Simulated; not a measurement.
# ZrH (I-4m2): check of PAW against all-electron LAPW, by script

Aim: a check of PAW against all-electron LAPW, for ZrH (I-4m2), run from a script.

Program: the Python package of the program. The levels of theory stand in the script. These are calculated values, not measurements.

### Step 1. The system

It takes space group I-4m2 (No. 119, tetragonal). Conventional cell: a = 3.288 Å, b = 3.288 Å, c = 5.009 Å, α = 90.00°, β = 90.00°, γ = 90.00°. Around Zr (site symmetry -4m2) lie 4 H at 2.07 Å. H (site symmetry -4m2) is surrounded by 4 Zr at 2.07 Å.

No structure file is read: the coordinates are typed or built in the script.

### Step 2. The script

paw_lapw_zrh.py

```python
"""PAW against all-electron LAPW for ZrH."""

import dft as az
import numpy as np


def count_gap(report):
    # lowest empty less highest filled band, counting bands; zero where they overlap
    return max(report.get("gap_by_band_count_ev") or 0.0, 0.0)


def main() -> None:
    cell = (
        az.Lattice.of((-1.643908, 1.643908, 2.504399), (1.643908, -1.643908, 2.504399), (1.643908, 1.643908, -2.504399))
        .atom("Zr", (0.0, 0.0, 0.0))
        .atom("H", (0.75, 0.25, 0.5))
    )

    calc = (
        cell.calculation()
        .kpoints(6, 6, 6, center="monkhorst-pack")
        .functional("lda")
        .occupations("Fermi-Dirac", width=0.1)
        .scf(tolerance=1e-08)
        .stress()
        .forces()
        .band_table()
    )
    variants = {
        "PAW": calc.pseudopotentials("paw"),
        "LAPW": calc.pseudopotentials("all_electron", lapw=True),
    }
    # totals differ by the cores that each treatment holds, so compare what does not depend on them
    rows = []
    for label, variant in variants.items():
        data = variant.run(threads=1).report
        levels = np.array(data["eigenvalues_ev"][0]) - data["fermi_energy_ev"]
        print(label, "levels at the first k-point near E_F:", np.round(levels[np.abs(levels) < 5], 3))
        rows.append((label, data["n_electrons"], np.trace(data["stress_gpa"]) / 3, count_gap(data)))
    lines = [",".join(["treatment", "electrons in bands", "P GPa", "gap by band count eV"])] + [",".join(f"{v:.4f}" if isinstance(v, float) else str(v) for v in row) for row in rows]
    print("\n".join(lines))
    with open("paw_lapw.csv", "w") as handle:
        handle.write("\n".join(lines) + "\n")


if __name__ == "__main__":
    main()
```

### Step 3. What the engine is handed

The engine receives this input (first run):

```yaml
crystal:
  lattice:
    - [-1.643908, 1.643908, 2.504399]
    - [1.643908, -1.643908, 2.504399]
    - [1.643908, 1.643908, -2.504399]
  atoms:
    - { symbol: Zr, position: [0.0, 0.0, 0.0] }
    - { symbol: H, position: [0.75, 0.25, 0.5] }
kpoints:
  mp_grid:
    grid: [6, 6, 6]
    shift: [0.5, 0.5, 0.5]
hamiltonian:
  xc: lda
  pseudopotentials:
    kind: paw
scf:
  convergence:
    dr2_threshold: 1.0e-08
  occupations:
    method: fermi_dirac
    width: 0.1
output:
  forces: true
  stress: true
  eigenvalues: true
```

### Step 4. The run

On the command line:

```bash
$ python paw_lapw_zrh.py
```

Standard output:

```text
DeckWarning: basis.ecutwfc = 420 eV, auto-derived from the records' recommended cutoffs: set by Zr (normal level)
DeckWarning: output.stress: scf.convergence.dr2_threshold = 1e-8 eV is looser than the 2e-10 eV advised for a printed stress (1e-10 eV for each atom of the cell: 2). What an SCF threshold leaves in a stress goes as its square root, and in the free energy as [...]
PAW levels at the first k-point near E_F: [-0.962  0.939  1.057  1.949  3.049]
LAPW levels at the first k-point near E_F: [-0.963  0.939  1.057  1.949  3.051]
treatment,electrons in bands,P GPa,gap by band count eV
PAW,13.0000,-6.6221,0.0000
LAPW,31.0000,-6.5937,0.0000
```

(Warnings from the package without file and line, shortened.)

Run time: 7.5 s. Hardware: 1 thread of Arm Neoverse V2, shared host; peak memory 0.4 GiB.

### Step 5. What changed from run to run

The engine's inputs for the other runs:

Run 2, against run 1:

```diff
@@ -16 +16,2 @@
-    kind: paw
+    kind: all_electron
+    lapw: {}
```

### Step 6. The engine's runs

The 2 runs, in the order started:

```
run    potentials  energy (eV/atom)  pressure (GPa)  SCF cycles  CPU time (s)
  1           paw        -2046.9213           -6.62           7          0.71
  2  all_electron       -48918.6251           -6.59           9           6.3
```

Energies are free energies F = E - TS of the smeared occupations. Totals hang on method, basis and potentials, so only like runs compare.

### Step 7. Summary of results

| quantity | value |
| --- | --- |
| runs compared | 2 |
| difference in pressure | 0.03 GPa |

**Reading.** PAW gives -6.622 GPa and LAPW -6.594 GPa, 0.028 GPa apart. They took 0.7 and 6.3 s of processor time. Notes:
- Spin is left out of this run.
- The computed bands are complete only to about 4.8 eV above the Fermi level.
- For a metal this k-point mesh is coarse: on a finer one energies can move by several to tens of meV an atom and pressures by half a GPa or more, differences at one mesh by less.
- At these settings the cell as given stands under about -7 GPa, so it isn't at this functional's equilibrium volume.
- The structure comes from a database of computed cells and needn't be a stable or known phase.
- Pressure is positive in compression; the treatments may keep other shells as core, so totals and counts of electrons can differ.
